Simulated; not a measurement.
# Sr2NbGaO6: a trial structure relaxed, part 3 of 3

Where does Sr2NbGaO6 go from the start given, structure listed in a database for this formula (Fm-3m, No. 225)?

DFT r2SCAN, scalar-relativistic, plane waves, PAW.

## (4) The relaxation

input.yaml

```yaml
crystal:
  lattice:
    - [0.0, 3.9477304213, 3.9477304213]
    - [3.9477304213, 0.0, 3.9477304213]
    - [3.9477304213, 3.9477304213, 0.0]
  atoms:
    - { symbol: Sr, position: [0.25, 0.25, 0.25] }
    - { symbol: Sr, position: [0.75, 0.75, 0.75] }
    - { symbol: Nb, position: [0.0, 0.0, 0.0] }
    - { symbol: Ga, position: [0.5, 0.5, 0.5] }
    - { symbol: O, position: [0.7497481591, 0.2502518409, 0.2502518409] }
    - { symbol: O, position: [0.2502518409, 0.7497481591, 0.7497481591] }
    - { symbol: O, position: [0.2502518409, 0.2502518409, 0.7497481591] }
    - { symbol: O, position: [0.7497481591, 0.7497481591, 0.2502518409] }
    - { symbol: O, position: [0.2502518409, 0.7497481591, 0.2502518409] }
    - { symbol: O, position: [0.7497481591, 0.2502518409, 0.7497481591] }
basis:
  ecutwfc: 500
kpoints:
  mp_grid: { grid: [6, 6, 6] }
hamiltonian:
  xc: r2scan
scf:
  occupations: { method: gaussian, width: 0.02 }
output:
  forces: true
  stress: true
  eigenvalues: true
relax:
  adjacent_minimum: "off"
  f_tol: 0.01
  max_steps: 80
  cell: { stress_tol: 0.05 }
```

Run with:

```
$ dft run input.yaml --threads 1 --pin off --max-ram 2560MiB --backend cpu --events-out ev --progress --plain --runs-dir out
```

Log:

```text
Warning: RAYON_NUM_THREADS=1 ignored (pool sized by the plan → 1); use --threads N
Engine: dft, aarch64-unknown-linux-gnu
Pseudopotentials: kind: paw
Pseudopotential: Sr, paw, valence charge 10, recommended cutoff 500 eV (meta_gga), Sr.paw
Pseudopotential: Nb, paw, valence charge 13, recommended cutoff 500 eV (meta_gga), Nb.paw
Pseudopotential: Ga, paw, valence charge 13, recommended cutoff 500 eV (meta_gga), Ga.paw
Pseudopotential: O, paw, valence charge 6, recommended cutoff 500 eV (meta_gga), O.paw
Functional definition: r2SCAN
  parameter k0 = 0.174
  parameter k1 = 0.065
  parameter a1 = 4.9479
  exchange = r2scan_x(k0 = k0, k1 = k1, a1 = a1)
  correlation = r2scan_c
Crystal: 10 atoms, lattice volume = 123.047 Å³
Basis set: ecut = 500 eV, 3119 PW (Γ), exchange–correlation on 180×180×180 points (64 copies of the dense FFT grid, shifted against one another)
Bands: 51, of which v1, the nominal top of the filled ones, is band 41 counted from 1 (40 counted from 0)
Symmetry: 48 space group operations
Space group: Fm-3m (ITA 225), of the structure as read, at distance tolerance 5.0e-5 Å
k-points: 16 of 216
Non-local potential: Sr, projectors of the file, l = 0: 3, l = 1: 2, l = 2: 2
Non-local potential: Nb, projectors of the file, l = 0: 3, l = 1: 2, l = 2: 2, l = 3: 1
Non-local potential: Ga, projectors of the file, l = 0: 2, l = 1: 2, l = 2: 3, l = 3: 1
Non-local potential: O, projectors of the file, l = 0: 2, l = 1: 2, l = 2: 1
PAW form: soft (Blöchl's): semilocal exchange-correlation on the pseudo side does not see the compensation charge
PAW frozen core: Sr, regenerated for the run's functional (the file was generated under x = pbe(κ = 0.804, μ = 0.2195149727645171), c = pbe(β = 0.06672455060314922))
PAW frozen core: Nb, regenerated for the run's functional (the file was generated under x = pbe(κ = 0.804, μ = 0.2195149727645171), c = pbe(β = 0.06672455060314922))
PAW frozen core: Ga, regenerated for the run's functional (the file was generated under x = pbe(κ = 0.804, μ = 0.2195149727645171), c = pbe(β = 0.06672455060314922))
PAW frozen core: O, regenerated for the run's functional (the file was generated under x = pbe(κ = 0.804, μ = 0.2195149727645171), c = pbe(β = 0.06672455060314922))
PAW one-centre angular grid: Sr, 302 points (default); XC on 160 Gauss nodes
PAW one-centre angular grid: Nb, 590 points (default); XC on 160 Gauss nodes
PAW one-centre angular grid: Ga, 590 points (default); XC on 160 Gauss nodes
PAW one-centre angular grid: O, 302 points (default); XC on 160 Gauss nodes
Initial density: superposition of atomic densities (neutral atoms: chi_scale 0, normalization atom), corrected by the library's trained network
Initial wavefunctions: pseudopotential atomic-orbital guess
Functional: x = r2scan, c = r2scan; τ floored in thin density (d = 2e-4 eV/Å³)
SCF iter   1: F=—  HF=-18889.581303 eV  |F-HF|=—  |Δ(HF+E_count)|=         —  Δρ=1.34e-2  dr2=2.81e-1  dr2_τ=4.76e-1  ethr=1.77e-3  ⟨swp⟩=10.1  Hψ=4013  notcnv=0  defer=2
preconditioner: auto → Resta (q_TF=auto, 2.550 Å⁻¹)  ε∞=4.1  [insulator: Δε(μ)=4.130 eV  Ē_g=15.793 eV  σ=0.020 eV  W_gap=1.00  n_scr=26 (ndim 8)  ℏωp=28.0 eV  f_vac=0.000  D(μ)=0.00/eV (n_scr^D=0)  ε∞_Penn≈4.1]
SCF iter   2: F=—  HF=-18889.773970 eV  |F-HF|=—  |Δ(HF+E_count)|=   1.93e-1  Δρ=5.90e-3  dr2=1.54e-2  dr2_τ=1.26e-2  ethr=3.43e-4  ⟨swp⟩=3.1  Hψ=1655  notcnv=0  defer=69
SCF iter   3: F=—  HF=-18889.774439 eV  |F-HF|=—  |Δ(HF+E_count)|=   4.69e-4  Δρ=3.02e-3  dr2=5.46e-3  dr2_τ=4.52e-4  ethr=1.88e-5  ⟨swp⟩=2.9  Hψ=1344  notcnv=0  defer=69
SCF iter   4: F=—  HF=-18889.773848 eV  |F-HF|=—  |Δ(HF+E_count)|=   5.91e-4  Δρ=4.81e-4  dr2=1.48e-4  dr2_τ=3.69e-5  ethr=6.66e-6  ⟨swp⟩=2.5  Hψ=1275  notcnv=0  defer=69
SCF iter   5: F=—  HF=-18889.773852 eV  |F-HF|=—  |Δ(HF+E_count)|=   3.74e-6  Δρ=1.27e-4  dr2=1.08e-5  dr2_τ=1.59e-6  ethr=1.80e-7  ⟨swp⟩=2.1  Hψ=1285  notcnv=0  defer=69
SCF iter   6: F=—  HF=-18889.774002 eV  |F-HF|=—  |Δ(HF+E_count)|=   1.51e-4  Δρ=2.19e-5  dr2=2.93e-7  dr2_τ=8.44e-8  ethr=1.32e-8  ⟨swp⟩=2.0  Hψ=1386  notcnv=0  defer=69
SCF iter   7: F=—  HF=-18889.774002 eV  |F-HF|=—  |Δ(HF+E_count)|=   3.29e-7  Δρ=1.16e-5  dr2=1.01e-7  dr2_τ=1.84e-8  ethr=1.22e-10  ⟨swp⟩=12.4  Hψ=4274  notcnv=0
SCF iter   8: F=-18889.774002 eV  HF=-18889.774002 eV  |F-HF|=3.71e-9  |Δ(HF+E_count)|=   3.31e-8  Δρ=3.01e-6  dr2=8.02e-9  dr2_τ=3.73e-9  ethr=1.22e-10  ⟨swp⟩=5.1  Hψ=3006  notcnv=0
SCF 1 converged in 8 iterations: F = -18889.774002 eV  dr2 = 8.02e-9
relax step   1: F+E_penalty+E_count = -18889.77400216 eV  Δ(F+E_penalty+E_count) = +0.000e0 eV  max|allowed force component| = 1.926e-2 eV/Å  Δτ_max = 0.0000 Å  P = -0.154 GPa  Ω = 123.047 Å³  (8 SCF iters, dr2 threshold 1.00e-7 eV, accepted)
Crystal: 10 atoms, lattice volume = 122.943 Å³
Initial density: handed on by an earlier stage of this run
Initial wavefunctions: those handed on with the density
iter 1 solved again at ethr=1.41e-8 eV; its pass at ethr=3.10e-3 eV (dr2=1.16e-5 eV) is discarded
SCF iter   1: F=—  HF=-18889.774099 eV  |F-HF|=—  |Δ(HF+E_count)|=         —  Δρ=9.89e-5  dr2=1.04e-5  dr2_τ=8.21e-5  ethr=1.41e-8  ⟨swp⟩=2.0  Hψ=3680  notcnv=0
preconditioner: auto → Resta (q_TF=auto, 2.550 Å⁻¹)  ε∞=4.2  [insulator: Δε(μ)=3.815 eV  Ē_g=15.598 eV  σ=0.020 eV  W_gap=1.00  n_scr=26 (ndim 8)  ℏωp=28.0 eV  f_vac=0.001  D(μ)=0.00/eV (n_scr^D=0)  ε∞_Penn≈4.2]
SCF iter   2: F=—  HF=-18889.774142 eV  |F-HF|=—  |Δ(HF+E_count)|=   4.37e-5  Δρ=3.89e-5  dr2=1.08e-6  dr2_τ=3.51e-7  ethr=1.27e-8  ⟨swp⟩=2.0  Hψ=1472  notcnv=0
SCF iter   3: F=—  HF=-18889.774143 eV  |F-HF|=—  |Δ(HF+E_count)|=   2.28e-7  Δρ=2.01e-5  dr2=3.08e-7  dr2_τ=3.11e-8  ethr=1.32e-9  ⟨swp⟩=3.0  Hψ=1552  notcnv=0
SCF iter   4: F=-18889.774143 eV  HF=-18889.774143 eV  |F-HF|=3.37e-8  |Δ(HF+E_count)|=   4.77e-8  Δρ=6.43e-6  dr2=4.57e-8  dr2_τ=6.91e-9  ethr=7.23e-11  ⟨swp⟩=3.9  Hψ=3681  notcnv=0
SCF 2 converged in 4 iterations: F = -18889.774143 eV  dr2 = 4.57e-8
relax step   2: F+E_penalty+E_count = -18889.77414266 eV  Δ(F+E_penalty+E_count) = -1.405e-4 eV  max|allowed force component| = 8.127e-3 eV/Å  Δτ_max = 0.0004 Å  P = -0.017 GPa  Ω = 122.943 Å³  energy of the carried Pulay correction = +5.139e-5 eV  (4 SCF iters, dr2 threshold 5.93e-8 eV, accepted)
Initial wavefunctions: pseudopotential atomic-orbital guess (no wavefunctions were taken with the density)
iter 1 solved again at ethr=7.92e-7 eV; its pass at ethr=3.10e-3 eV (dr2=6.50e-4 eV) is discarded
SCF iter   1: F=—  HF=-18889.773904 eV  |F-HF|=—  |Δ(HF+E_count)|=         —  Δρ=8.01e-6  dr2=4.86e-8  dr2_τ=2.12e-8  ethr=7.92e-7  ⟨swp⟩=4.0  Hψ=6313  notcnv=0
eigensolver tolerance schedule: the retry pair's looser diagonalisation over-reported the residual by 13372.73 of it (diagonalisation noise at an unbounded share of the residual, at the tolerance the schedule requests for it); recorded, not acted on — ethr = c·dr2/N_el stays at c = 1.0e-1
preconditioner: auto → Resta (q_TF=auto, 2.550 Å⁻¹)  ε∞=4.2  [insulator: Δε(μ)=3.814 eV  Ē_g=15.597 eV  σ=0.020 eV  W_gap=1.00  n_scr=26 (ndim 8)  ℏωp=28.0 eV  f_vac=0.001  D(μ)=0.00/eV (n_scr^D=0)  ε∞_Penn≈4.2]
SCF iter   2: F=—  HF=-18889.774051 eV  |F-HF|=—  |Δ(HF+E_count)|=   1.47e-4  Δρ=3.88e-6  dr2=9.63e-9  dr2_τ=3.45e-9  ethr=5.93e-11  ⟨swp⟩=3.9  Hψ=2459  notcnv=0
SCF iter   3: F=—  HF=-18889.774051 eV  |F-HF|=—  |Δ(HF+E_count)|=   2.96e-9  Δρ=2.09e-6  dr2=3.16e-9  dr2_τ=5.44e-10  ethr=1.17e-11  ⟨swp⟩=3.0  Hψ=1548  notcnv=0
SCF iter   4: F=—  HF=-18889.774051 eV  |F-HF|=—  |Δ(HF+E_count)|=   1.55e-9  Δρ=5.39e-7  dr2=3.60e-10  dr2_τ=1.07e-10  ethr=3.85e-12  ⟨swp⟩=2.0  Hψ=1376  notcnv=0
SCF iter   5: F=-18889.774051 eV  HF=-18889.774051 eV  |F-HF|=1.46e-11  |Δ(HF+E_count)|=  2.55e-11  Δρ=2.17e-7  dr2=2.99e-11  dr2_τ=6.38e-12  ethr=1.00e-12  ⟨swp⟩=6.4  Hψ=3309  notcnv=0
SCF 3 converged in 5 iterations: F = -18889.774051 eV  dr2 = 2.99e-11
relax step   3: F+E_penalty+E_count = -18889.77405094 eV  Δ(F+E_penalty+E_count) = +9.172e-5 eV  max|allowed force component| = 8.109e-3 eV/Å  Δτ_max = 0.0000 Å  P = -0.016 GPa  Ω = 122.943 Å³  stress off target by 1.64e-2 GPa  SCF on the basis re-selected at this cell (its energy is not comparable with the rows above)  (5 SCF iters)
basis re-selected at this cell: Δ(F+E_penalty+E_count) = +9.172e-5 eV, ΔP = +0.000 GPa vs the last step (what re-selecting the basis moved, of the pressure what is left beyond the Pulay correction that the steps carried, after the strain that the cell walked since its last selection, with what the two solves' SCF thresholds leave and, on support functions, any second-order correction that the steps lacked; it is no measure of the basis error at this ecutwfc). This SCF's stress stands 1.64e-2 GPa from its target on what of the cell is left free (relax.cell.stress_tol is 5.00e-2 GPa) and its largest allowed force component is 8.11e-3 eV/Å (relax.f_tol is 1.00e-2 eV/Å): within both
SCF converged after 5 iterations
Free energy (F): -18889.774051 eV
Harris-Foulkes:  -18889.774051 eV  (|F-HF|=1.46e-11)
Internal energy: -18889.774051 eV  (E = F + TS)
E sigma→0 (E₀):  -18889.774051 eV
Fermi energy:    11.502920 eV
--- Per-component energies (eV) ---
  E_band       = -262.538174
  E_kinetic    = 2067.023770
  E_local      = -5786.398609  (includes V_loc(G=0)·N_el)
  E_nonlocal   = 1237.300780
  E_hartree    = 2145.498223
  E_xc         = -1004.661972
  E_vxc        = -1292.013445  (∫ρ·V_xc dr)
  E_paw        = -11495.674229  (= ΣΔE_a)
  E_vpaw       = -856.623295  (= ΣTr[D̂ρ^β])
  E_aug_tail   = 0.006022  (compensation charges beyond the density's cutoff)
  E_vtau       = 77.169868  (kinetic-family band-sum trace: ∫τ·v_τ [+ j·A + Jᵃ·Aᵃ] dr)
  E_ewald      = -6051.538818
  E_core_change = -1.329219  (= ΣΔE_core)
  E_smearing   = -0.000000  (= −TS)
  E_closure    = 0.000000  (closes the sum)
  Σ components = -18889.774051   (vs F -18889.774051, Δ=0.00e0)
--- Forces (eV/Å), atoms counted from 1 ---
  atom   1  Sr     0.00000000    -0.00000000     0.00000000
  atom   2  Sr     0.00000000     0.00000000    -0.00000000
  atom   3  Nb     0.00000000    -0.00000000    -0.00000000
  atom   4  Ga     0.00000000    -0.00000000     0.00000000
  atom   5  O      0.00810862     0.00000000     0.00000000
  atom   6  O     -0.00810862    -0.00000000    -0.00000000
  atom   7  O      0.00000000     0.00000000     0.00810862
  atom   8  O     -0.00000000    -0.00000000    -0.00810862
  atom   9  O      0.00000000     0.00810862     0.00000000
  atom  10  O     -0.00000000    -0.00810862    -0.00000000
  max |Σ_I F_I| component: 1.04e-17 eV/Å
--- Stress (GPa, compression-positive) ---
       -0.016372      -0.000000      -0.000000
       -0.000000      -0.016372      -0.000000
       -0.000000      -0.000000      -0.016372
  P = ⅓ Tr σ = -0.0164 GPa (-0.164 kbar)
--- Band table (eV; the first three rows and the last of 16) ---
  k-point 0: bands = ["-46.7818", "-24.2280", "-24.1751", "-22.2627", "-22.2627", "-22.2627", "-9.0440", "-8.1036", "-8.1036", "-7.5617", "-7.5617", "-7.5617", "-5.8409", "-5.8409", "-5.8409", "-5.5982", "-5.5982", "-5.5982", "-3.2309", "-3.2309", "-3.2309", "-3.1351", "-3.1351", "3.0223", "5.9467", "5.9467", "5.9467", "6.1401", "6.1401", "6.1401", "6.3206", "6.3206", "8.3949", "8.3949", "8.3949", "8.9524", "8.9524", "8.9524", "9.5960", "9.5960", "9.5960", "13.4099", "13.4099", "13.4099", "15.5667", "15.5667", "15.8405", "16.9866", "16.9866", "16.9866", "18.3187"]
  k-point 1: bands = ["-46.7818", "-24.2250", "-24.1783", "-22.2628", "-22.2628", "-22.2618", "-9.0070", "-8.1311", "-8.1311", "-7.7700", "-7.5794", "-7.5794", "-5.7878", "-5.7878", "-5.6849", "-5.5866", "-5.5866", "-5.5265", "-3.2348", "-3.2321", "-3.2321", "-3.0975", "-3.0975", "3.2396", "5.4519", "5.4519", "5.6905", "5.9963", "5.9963", "6.1044", "7.0404", "7.0404", "8.1476", "8.1476", "8.4666", "8.5002", "8.9718", "8.9718", "9.4106", "9.4106", "9.5066", "13.5070", "13.5537", "13.5537", "15.9106", "15.9106", "16.2823", "17.2337", "17.2337", "17.2444", "18.4751"]
  k-point 2: bands = ["-46.7817", "-24.2160", "-24.1880", "-22.2629", "-22.2629", "-22.2600", "-8.8702", "-8.1926", "-8.1852", "-8.1852", "-7.6102", "-7.6102", "-5.6789", "-5.6789", "-5.5720", "-5.5720", "-5.4263", "-5.3800", "-3.2437", "-3.2347", "-3.2347", "-3.0191", "-3.0191", "3.7814", "4.8980", "4.8980", "5.1607", "6.1071", "6.1128", "6.1128", "7.5289", "7.5297", "7.5297", "7.8422", "7.8422", "8.6663", "8.9883", "8.9883", "9.0676", "9.0676", "9.2717", "13.6732", "13.7632", "13.7632", "16.7502", "16.7502", "17.1599", "17.6467", "17.6467", "17.6974", "18.4543"]
  k-point 15: bands = ["-46.7817", "-24.2080", "-24.1966", "-22.2639", "-22.2618", "-22.2579", "-9.0297", "-8.5759", "-8.1149", "-7.8170", "-7.7807", "-7.6666", "-5.5473", "-5.5199", "-5.5021", "-5.3935", "-5.3291", "-5.2529", "-3.2481", "-3.2424", "-3.2398", "-3.1343", "-3.0555", "2.9714", "5.0253", "5.3276", "5.8310", "6.3551", "6.4918", "6.8314", "6.8436", "7.3432", "7.4055", "7.7891", "7.8451", "8.0008", "8.0493", "8.3398", "8.4613", "8.6893", "9.3006", "13.6926", "14.1659", "14.4372", "15.4924", "17.6587", "17.9969", "18.1073", "18.2419", "18.4956", "18.5322"]
--- Relaxed structure (2 steps of the walk, 2 accepted, 1 SCFs on fresh bases) ---
  F+E_penalty+E_count = -18889.77405094 eV   max|allowed force component| = 8.109e-3 eV/Å   (the final SCF, on the basis selected at the relaxed cell)
  cell:  # Å, volume = 122.9430 Å³
    - [-5.095372032895589e-35, 3.9466139410683687, 3.9466139410683687]
    - [3.9466139410683687, -1.0190744065791179e-34, 3.9466139410683687]
    - [3.9466139410683687, 3.9466139410683687, 5.095372032895589e-35]
  atoms:
    - { symbol: Sr, position: [0.25, 0.25, 0.25] }
    - { symbol: Sr, position: [0.75, 0.75, 0.75] }
    - { symbol: Nb, position: [-4.8061888714904226e-21, 6.865984102129048e-22, 3.432992051064591e-21] }
    - { symbol: Ga, position: [0.5, 0.5, 0.5] }
    - { symbol: O, position: [0.749696656841601, 0.2503033431583989, 0.25030334315839897] }
    - { symbol: O, position: [0.25030334315839875, 0.7496966568416012, 0.7496966568416012] }
    - { symbol: O, position: [0.2503033431583989, 0.2503033431583989, 0.749696656841601] }
    - { symbol: O, position: [0.7496966568416012, 0.7496966568416012, 0.25030334315839875] }
    - { symbol: O, position: [0.2503033431583989, 0.749696656841601, 0.25030334315839897] }
    - { symbol: O, position: [0.7496966568416012, 0.25030334315839875, 0.7496966568416012] }
```

Wall time 51 s (1 thread of Arm Neoverse V2, shared host); peak memory 0.86 GiB.

The steps of the relaxation:

| step | E - E(step 1) (eV/cell) | largest force component (eV/Å) | pressure (GPa) | volume (Å³) |
| --- | --- | --- | --- | --- |
| 1 | 0.0000 | 0.0193 | -0.15 | 123.05 |
| 2 | -0.0001 | 0.0081 | -0.02 | 122.94 |
| 3 | 0.0000 | 0.0081 | -0.02 | 122.94 |

Step 1 is the start. Step 3 repeats the geometry before it on a plane-wave basis chosen anew for that cell, so its energy need not be comparable with the rows above.

Lengths and angles in the start's conventional setting:

|  | before | after | change |
| --- | --- | --- | --- |
| a (Å) | 7.895 | 7.893 | 0.0 % |
| b (Å) | 7.895 | 7.893 | 0.0 % |
| c (Å) | 7.895 | 7.893 | 0.0 % |
| volume (Å³/atom) | 12.30 | 12.29 | -0.1 % |
| shortest distance (Å) | 1.972 | 1.971 | 0.0 % |
| space group (0.01 Å) | Fm-3m | Fm-3m | same |

The run keeps the 48 symmetry operations of the start, so it could not have lowered the symmetry.

## (5) Results

This closing draws on all 3 parts. Changes of volume or cell count from the first structure of part 1.

Formation energies count from the elements, computed with the same settings in runs not shown here.

```
                          quantity                                                                      value
               cell (conventional)  a = 7.893 Å, b = 7.893 Å, c = 7.893 Å, α = 90.00°, β = 90.00°, γ = 90.00°
                       space group                                                            Fm-3m (No. 225)
                            volume                                                              12.29 Å³/atom
                   gap on the mesh                                                                    3.81 eV
formation energy from the elements                                                             -2.975 eV/atom
```

The space group stayed Fm-3m, and from the first guess the volume went from 12.80 to 12.29 Å³/atom. With -2.97 eV/atom it lies under the elements, which doesn't yet make it stable against other compounds of them.
